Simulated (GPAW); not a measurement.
Set up this calculation in GPAW 26.7.0, as an ASE script.

```yaml
Task: relaxation of cell and atoms
Functional: PBEsol
Potentials_or_basis: PAW data sets generated in the run's folder for this functional
Cutoff: 600 eV
Basis: pw
k_mesh: 9 × 9 × 9
Occupations: fermi-dirac, width 0.05 eV
Spin: collinear spin, ferromagnetic start
Starting_moments: "[2.0, 4.0] μB"
Target_pressure: 20 GPa
Maxiter: 150
Optimizer: BFGS
Fmax: 0.02 eV/Å
Max_steps: 60
Target_pressure: 20 GPa
Convergence: density=1e-05 forces=0.0001
```

Crystal: MnCo.

```
CELL_PARAMETERS angstrom
2.85360 0.00000 0.00000
0.00000 2.85360 0.00000
0.00000 0.00000 2.85360
ATOMIC_POSITIONS crystal
Co 0.50000 0.50000 0.50000
Mn 0.00000 0.00000 0.00000
```

The cell comes from a database or a generator and needn't be the stable form of this composition.

The input as run:

run.py

```python
from ase import Atoms
from ase.filters import FrechetCellFilter
from ase.io import write
from ase.optimize import BFGS
from ase.units import GPa
from gpaw import GPAW, PW, setup_paths

setup_paths.insert(0, '.')

atoms = Atoms(['Co', 'Mn'],
              cell=[[2.8536, 0.0, 0.0],
                    [0.0, 2.8536, 0.0],
                    [0.0, 0.0, 2.8536]],
              scaled_positions=[[0.5, 0.5, 0.5],
                                [0.0, 0.0, 0.0]],
              pbc=True)
atoms.set_initial_magnetic_moments([2.0, 4.0])

calc = GPAW(mode=PW(600),
            xc='PBEsol',
            kpts={'size': (9, 9, 9), 'gamma': True},
            occupations={'name': 'fermi-dirac', 'width': 0.05},
            nbands=24,
            convergence={'density': 1e-05, 'forces': 0.0001},
            maxiter=150,
            txt='gpaw.txt')
atoms.calc = calc
opt = BFGS(FrechetCellFilter(atoms, scalar_pressure=20 * GPa), trajectory='relax.traj', logfile='-')
done = opt.run(fmax=0.02, steps=60)
calc.write('gs.gpw')
write('result.traj', atoms)
print('Converged:', done)
print('Cell:', atoms.cell.cellpar().round(4))
print('Volume:', round(atoms.get_volume(), 4))
print(atoms.get_scaled_positions().round(5))
```

Potentials or basis: PAW data sets generated in the run's folder for this functional, pw.

Command:

```sh
$ gpaw-setup -f PBEsol Co Mn
$ OMP_NUM_THREADS=1 python run.py
```

Results of the run:

| Property | Result |
| --- | --- |
| Relaxed volume | 10.34 Å³/atom |
| Relaxed cell | a = 2.745 Å, b = 2.745 Å, c = 2.745 Å, α = 90.00°, β = 90.00°, γ = 90.00° |
| Space group after relaxing (to 0.05 Å) | Pm-3m (No. 221) |
| Energy change on relaxing (the enthalpy is what falls) | +38.3 meV/atom |
| Ionic steps | 4 |
| Pressure after relaxing | 19.7 GPa |
| Band gap on the k mesh | none (metal or under the smearing width) |
| Net moment | 3.86 μB per cell |
| Site moments | Co +1.31; Mn +2.50 μB |

Caveat: each step starts from the last one's moments, so a moment once lost doesn't come back; the real-space grid changes only in steps as the cell moves.

It took 110 s on 1 thread of Arm Neoverse V2 (shared host), peak memory 0.24 GiB.
